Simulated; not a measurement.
# KF: single points about a listed cell

A set of self-consistent runs on KF under further strains and shifts, distortions that keep the symmetry, other functionals, to map its energy surface near the listed cell.

Computed with an electronic-structure code (DFT PBE, scalar-relativistic, plane waves, PAW, unless a step's input says otherwise).

### Step 1. The system as given

The structure is cubic, space group Pm-3m (No. 221). The conventional cell has a = 3.259 Å, b = 3.259 Å, c = 3.259 Å, α = 90.00°, β = 90.00°, γ = 90.00°. K (site symmetry m-3m) is surrounded by 8 F at 2.82 Å. F (site symmetry m-3m) is surrounded by 8 K at 2.82 Å.

As a file:

```
CELL_PARAMETERS angstrom
3.25896 0.00000 0.00000
0.00000 3.25895 0.00000
0.00000 0.00000 3.25895
ATOMIC_POSITIONS crystal
K 0.00000 0.00000 0.00000
F 0.50000 0.50000 0.50000
```

The structure comes from the Materials Project (structure only).

### Step 2. A distortion of lower symmetry

What differs from the listed cell: strain xx, yy, zz, yz, xz, xy = -3.0, -3.0, -3.0, -6.0, +6.0, +6.0 %; atoms moved by 0.03 Å root mean square, at most 0.03 Å.

File input.yaml:

```yaml
crystal:
  lattice:
    - [3.161544835, 0.1955373, 0.1955373]
    - [0.1955373, 3.161544835, -0.1955373]
    - [0.1955373, -0.1955373, 3.161544835]
  atoms:
    - { symbol: K, position: [0.0053147429, -0.0053147429, -0.0053147429] }
    - { symbol: F, position: [0.4946852571, 0.5053147429, 0.5053147429] }
basis:
  ecutwfc: 420
kpoints:
  mp_grid: { grid: [8, 8, 8] }
hamiltonian:
  xc: pbe
scf:
  occupations: { method: gaussian, width: 0.02 }
output:
  forces: true
  stress: true
  eigenvalues: true
```

Output (excerpt; [...] marks lines left out):

```text
Warning: RAYON_NUM_THREADS=1 ignored (pool sized by the plan → 1); use --threads N
[...]
Pseudopotentials: kind: paw
Pseudopotential: K, paw, valence charge 9, recommended cutoff 420 eV (normal), K.paw
Pseudopotential: F, paw, valence charge 7, recommended cutoff 420 eV (normal), F.paw
Functional definition: PBE
[...]
Crystal: 2 atoms, lattice volume = 31.223 Å³
Basis set: ecut = 420 eV, 599 PW (Γ), exchange–correlation on 48×48×48 points (8 copies of the dense FFT grid, shifted against one another)
Bands: 12, of which v1, the nominal top of the filled ones, is band 8 counted from 1 (7 counted from 0)
Symmetry: 6 space group operations
Space group: R3m (ITA 160), of the structure as read, at distance tolerance 3.1e-5 Å
k-points: 65 of 512 (time reversal used)
[...]
SCF iter   1: F=—  HF=-2348.413335 eV  |F-HF|=—  |Δ(HF+E_count)|=         —  Δρ=1.55e-3  dr2=1.00e-3  ethr=1.77e-3  ⟨swp⟩=6.7  Hψ=5305  notcnv=0
[...]
SCF iter   6: F=-2348.412668 eV  HF=-2348.412668 eV  |F-HF|=1.27e-8  |Δ(HF+E_count)|=   4.79e-7  Δρ=1.13e-5  dr2=3.03e-8  ethr=6.25e-10  ⟨swp⟩=2.9  Hψ=2966  notcnv=0
[...]
SCF converged after 6 iterations
Free energy (F): -2348.412668 eV
[...]
E sigma→0 (E₀):  -2348.412668 eV
Fermi energy:    7.011986 eV
[...]
--- Forces (eV/Å), atoms counted from 1 ---
  atom   1  K     -0.19527059     0.19527059     0.19527059
  atom   2  F      0.19528501    -0.19528501    -0.19528501
[...]
--- Stress (GPa, compression-positive) ---
        7.829502      -4.865567      -4.865567
       -4.865567       7.829502       4.865567
       -4.865567       4.865567       7.829502
  P = ⅓ Tr σ = 7.8295 GPa (78.295 kbar)
--- Band table (eV; the first three rows and the last of 65) ---
  k-point 0: bands = ["-23.1327", "-15.5208", "-6.2040", "-5.9936", "-5.9936", "3.3720", "3.3720", "3.6515", "10.3725", "12.1906", "12.1906", "17.5982"]
[...]
```

It took 1.3 s on 1 thread of an x86-64 CPU, shared host; peak memory 0.34 GiB.

### Step 3. Functional and cell changed: r2SCAN

What differs from the listed cell: strain xx, yy, zz, yz, xz, xy = +1.6, +1.6, +1.6, +0.0, +0.0, +0.0 %.

File input.yaml:

```yaml
crystal:
  lattice:
    - [3.3122389142, 0.0, 0.0]
    - [0.0, 3.3122389142, 0.0]
    - [0.0, 0.0, 3.3122389142]
  atoms:
    - { symbol: K, position: [0.0, 0.0, 0.0] }
    - { symbol: F, position: [0.5, 0.5, 0.5] }
basis:
  ecutwfc: 500
kpoints:
  mp_grid: { grid: [8, 8, 8] }
hamiltonian:
  xc: r2scan
scf:
  occupations: { method: gaussian, width: 0.02 }
output:
  forces: true
  stress: true
  eigenvalues: true
```

Output (excerpt; [...] marks lines left out):

```text
Warning: RAYON_NUM_THREADS=1 ignored (pool sized by the plan → 1); use --threads N
[...]
[... 1 set-up line as earlier in the session ...]
Pseudopotential: K, paw, valence charge 9, recommended cutoff 500 eV (meta_gga), K.paw
Pseudopotential: F, paw, valence charge 7, recommended cutoff 500 eV (meta_gga), F.paw
Functional definition: r2SCAN
[...]
Crystal: 2 atoms, lattice volume = 36.338 Å³
Basis set: ecut = 500 eV, 925 PW (Γ), exchange–correlation on 100×100×100 points (64 copies of the dense FFT grid, shifted against one another)
Bands: 12, of which v1, the nominal top of the filled ones, is band 8 counted from 1 (7 counted from 0)
Symmetry: 48 space group operations
Space group: Pm-3m (ITA 221), of the structure as read, at distance tolerance 3.3e-5 Å
k-points: 35 of 512
[...]
SCF iter   1: F=—  HF=-2354.984965 eV  |F-HF|=—  |Δ(HF+E_count)|=         —  Δρ=6.97e-3  dr2=1.69e-2  dr2_τ=2.35e-2  ethr=1.77e-3  ⟨swp⟩=6.4  Hψ=2852  notcnv=0
[...]
SCF iter   6: F=-2355.021535 eV  HF=-2355.021535 eV  |F-HF|=2.01e-9  |Δ(HF+E_count)|=   3.46e-7  Δρ=5.56e-6  dr2=3.60e-9  dr2_τ=1.11e-9  ethr=6.25e-10  ⟨swp⟩=5.0  Hψ=2128  notcnv=0
[...]
SCF converged after 6 iterations
Free energy (F): -2355.021535 eV
[...]
E sigma→0 (E₀):  -2355.021535 eV
Fermi energy:    5.167332 eV
[...]
--- Forces (eV/Å), atoms counted from 1 ---
  atom   1  K     -0.00000000     0.00000000     0.00000000
  atom   2  F     -0.00000000     0.00000000     0.00000000
[...]
--- Stress (GPa, compression-positive) ---
       -3.854116      -0.000000       0.000000
       -0.000000      -3.854116       0.000000
        0.000000      -0.000000      -3.854116
  P = ⅓ Tr σ = -3.8541 GPa (-38.541 kbar)
--- Band table (eV; the first three rows and the last of 35) ---
  k-point 0: bands = ["-26.3085", "-18.2280", "-8.6255", "-8.6255", "-8.6255", "1.7082", "1.7082", "1.7082", "8.5724", "10.7225", "10.7225", "16.0682"]
[...]
```

Wall time 1.7 s (1 thread of an x86-64 CPU, shared host); peak memory 0.39 GiB.

### Step 4. A distortion that keeps the symmetry

The change: strain xx, yy, zz, yz, xz, xy = -2.4, -2.4, -2.4, +0.0, +0.0, +0.0 %.

File input.yaml:

```yaml
crystal:
  lattice:
    - [3.1812941024, 0.0, 0.0]
    - [0.0, 3.1812941024, 0.0]
    - [0.0, 0.0, 3.1812941024]
  atoms:
    - { symbol: K, position: [0.0, 0.0, 0.0] }
    - { symbol: F, position: [0.5, 0.5, 0.5] }
basis:
  ecutwfc: 420
kpoints:
  mp_grid: { grid: [8, 8, 8] }
hamiltonian:
  xc: pbe
scf:
  occupations: { method: gaussian, width: 0.02 }
output:
  forces: true
  stress: true
  eigenvalues: true
```

Output (excerpt; [...] marks lines left out):

```text
Warning: RAYON_NUM_THREADS=1 ignored (pool sized by the plan → 1); use --threads N
[...]
[... 4 set-up lines as earlier in the session ...]
[...]
Crystal: 2 atoms, lattice volume = 32.197 Å³
Basis set: ecut = 420 eV, 619 PW (Γ), exchange–correlation on 48×48×48 points (8 copies of the dense FFT grid, shifted against one another)
Bands: 12, of which v1, the nominal top of the filled ones, is band 8 counted from 1 (7 counted from 0)
[... 1 set-up line as earlier in the session ...]
Space group: Pm-3m (ITA 221), of the structure as read, at distance tolerance 3.2e-5 Å
k-points: 35 of 512
[...]
SCF iter   1: F=—  HF=-2348.577708 eV  |F-HF|=—  |Δ(HF+E_count)|=         —  Δρ=1.11e-3  dr2=4.61e-4  ethr=1.77e-3  ⟨swp⟩=6.3  Hψ=2797  notcnv=0
[...]
SCF iter   6: F=-2348.577082 eV  HF=-2348.577082 eV  |F-HF|=8.41e-9  |Δ(HF+E_count)|=   4.27e-8  Δρ=4.88e-6  dr2=3.25e-9  ethr=6.25e-10  ⟨swp⟩=5.0  Hψ=1902  notcnv=0
[...]
SCF converged after 6 iterations
Free energy (F): -2348.577082 eV
[...]
E sigma→0 (E₀):  -2348.577082 eV
Fermi energy:    6.654342 eV
[...]
--- Forces (eV/Å), atoms counted from 1 ---
  atom   1  K     -0.00000000    -0.00000000    -0.00000000
  atom   2  F      0.00000000    -0.00000000    -0.00000000
[...]
--- Stress (GPa, compression-positive) ---
        2.829313      -0.000000       0.000000
        0.000000       2.829313      -0.000000
        0.000000       0.000000       2.829313
  P = ⅓ Tr σ = 2.8293 GPa (28.293 kbar)
--- Band table (eV; the first three rows and the last of 35) ---
  k-point 0: bands = ["-23.5932", "-15.7039", "-6.5285", "-6.5285", "-6.5285", "3.2183", "3.2183", "3.2183", "10.0535", "11.6407", "11.6407", "17.3257"]
[...]
```

Run time: 0.6 s. Hardware: 1 thread of an x86-64 CPU, shared host; peak memory 0.33 GiB.

### Step 5. A distortion of lower symmetry

What differs from the listed cell: strain xx, yy, zz, yz, xz, xy = +1.4, +1.4, +0.5, +0.8, -0.8, -1.0 %; atoms moved by 0.25 Å root mean square, at most 0.25 Å.

File input.yaml:

```yaml
crystal:
  lattice:
    - [3.3037982208, -0.03258955, -0.0262671773]
    - [-0.03258955, 3.3037982208, 0.0262671773]
    - [-0.0262671773, 0.0262671773, 3.2748261108]
  atoms:
    - { symbol: K, position: [0.0395434598, -0.0395434598, -0.0525101467] }
    - { symbol: F, position: [0.4604565402, 0.5395434598, 0.5525101467] }
basis:
  ecutwfc: 420
kpoints:
  mp_grid: { grid: [8, 8, 8] }
hamiltonian:
  xc: pbe
scf:
  occupations: { method: gaussian, width: 0.02 }
output:
  forces: true
  stress: true
  eigenvalues: true
```

Output (excerpt; [...] marks lines left out):

```text
Warning: RAYON_NUM_THREADS=1 ignored (pool sized by the plan → 1); use --threads N
[...]
[... 4 set-up lines as earlier in the session ...]
[...]
Crystal: 2 atoms, lattice volume = 35.737 Å³
Basis set: ecut = 420 eV, 723 PW (Γ), exchange–correlation on 48×48×48 points (8 copies of the dense FFT grid, shifted against one another)
Bands: 12, of which v1, the nominal top of the filled ones, is band 8 counted from 1 (7 counted from 0)
Symmetry: 2 space group operations
Space group: Cm (ITA 8), of the structure as read, at distance tolerance 3.3e-5 Å
k-points: 150 of 512 (time reversal used)
[...]
SCF iter   1: F=—  HF=-2348.490429 eV  |F-HF|=—  |Δ(HF+E_count)|=         —  Δρ=1.23e-3  dr2=7.05e-4  ethr=1.77e-3  ⟨swp⟩=6.1  Hψ=12181  notcnv=0
[...]
SCF iter   7: F=-2348.489924 eV  HF=-2348.489924 eV  |F-HF|=1.12e-10  |Δ(HF+E_count)|=   4.86e-8  Δρ=1.39e-6  dr2=4.60e-10  ethr=6.25e-10  ⟨swp⟩=4.0  Hψ=5418  notcnv=0
[...]
SCF converged after 7 iterations
Free energy (F): -2348.489924 eV
[...]
E sigma→0 (E₀):  -2348.489924 eV
Fermi energy:    5.352217 eV
[...]
--- Forces (eV/Å), atoms counted from 1 ---
  atom   1  K     -0.33828472     0.33828472     0.39613651
  atom   2  F      0.33828620    -0.33828620    -0.39613565
[...]
--- Stress (GPa, compression-positive) ---
        2.017193      -1.667099      -1.980703
       -1.667099       2.017193       1.980703
       -1.980703       1.980703       2.426416
  P = ⅓ Tr σ = 2.1536 GPa (21.536 kbar)
--- Band table (eV; the first three rows and the last of 150) ---
  k-point 0: bands = ["-24.5025", "-16.5686", "-7.5764", "-7.5704", "-7.5400", "2.1573", "2.1585", "2.2944", "8.4100", "11.0146", "11.1258", "16.0106"]
[...]
```

Wall time 2.5 s (1 thread of an x86-64 CPU, shared host); peak memory 0.41 GiB.

### Step 6. A change within a subgroup

What differs from the listed cell: strain xx, yy, zz, yz, xz, xy = -0.4, -2.6, -0.4, -2.0, -1.6, -2.0 %; atoms moved by 0.25 Å root mean square, at most 0.25 Å.

File input.yaml:

```yaml
crystal:
  lattice:
    - [3.2464406128, -0.0651791, -0.0510026458]
    - [-0.0651791, 3.1749065506, -0.0651791]
    - [-0.0510026458, -0.0651791, 3.2464406128]
  atoms:
    - { symbol: K, position: [-0.053813543, 0.0096380042, -0.053813543] }
    - { symbol: F, position: [0.553813543, 0.4903619958, 0.553813543] }
basis:
  ecutwfc: 420
kpoints:
  mp_grid: { grid: [8, 8, 8] }
hamiltonian:
  xc: pbe
scf:
  occupations: { method: gaussian, width: 0.02 }
output:
  forces: true
  stress: true
  eigenvalues: true
```

Output (excerpt; [...] marks lines left out):

```text
Warning: RAYON_NUM_THREADS=1 ignored (pool sized by the plan → 1); use --threads N
[...]
[... 4 set-up lines as earlier in the session ...]
[...]
Crystal: 2 atoms, lattice volume = 33.425 Å³
Basis set: ecut = 420 eV, 665 PW (Γ), exchange–correlation on 48×48×48 points (8 copies of the dense FFT grid, shifted against one another)
Bands: 12, of which v1, the nominal top of the filled ones, is band 8 counted from 1 (7 counted from 0)
[... 1 set-up line as earlier in the session ...]
Space group: Cm (ITA 8), of the structure as read, at distance tolerance 3.2e-5 Å
k-points: 150 of 512 (time reversal used)
[...]
SCF iter   1: F=—  HF=-2348.398205 eV  |F-HF|=—  |Δ(HF+E_count)|=         —  Δρ=1.45e-3  dr2=9.31e-4  ethr=1.77e-3  ⟨swp⟩=6.3  Hψ=12267  notcnv=0
[...]
SCF iter   7: F=-2348.397684 eV  HF=-2348.397684 eV  |F-HF|=7.73e-12  |Δ(HF+E_count)|=   1.81e-8  Δρ=1.95e-6  dr2=9.69e-10  ethr=6.25e-10  ⟨swp⟩=4.0  Hψ=5319  notcnv=0
[...]
SCF converged after 7 iterations
Free energy (F): -2348.397684 eV
[...]
E sigma→0 (E₀):  -2348.397684 eV
Fermi energy:    6.071950 eV
[...]
--- Forces (eV/Å), atoms counted from 1 ---
  atom   1  K      0.70171266     0.12793873     0.70171266
  atom   2  F     -0.70168704    -0.12794220    -0.70168704
[...]
--- Stress (GPa, compression-positive) ---
        4.610076       0.557014       3.844194
        0.557014       8.336929       0.557014
        3.844194       0.557014       4.610076
  P = ⅓ Tr σ = 5.8524 GPa (58.524 kbar)
--- Band table (eV; the first three rows and the last of 150) ---
  k-point 0: bands = ["-23.8165", "-16.1226", "-6.8059", "-6.8033", "-6.7519", "2.5979", "2.7322", "2.8016", "9.3423", "11.6521", "11.8216", "16.8975"]
[...]
```

It took 2.5 s on 1 thread of an x86-64 CPU, shared host; peak memory 0.4 GiB.

[end of part 1 of 2]
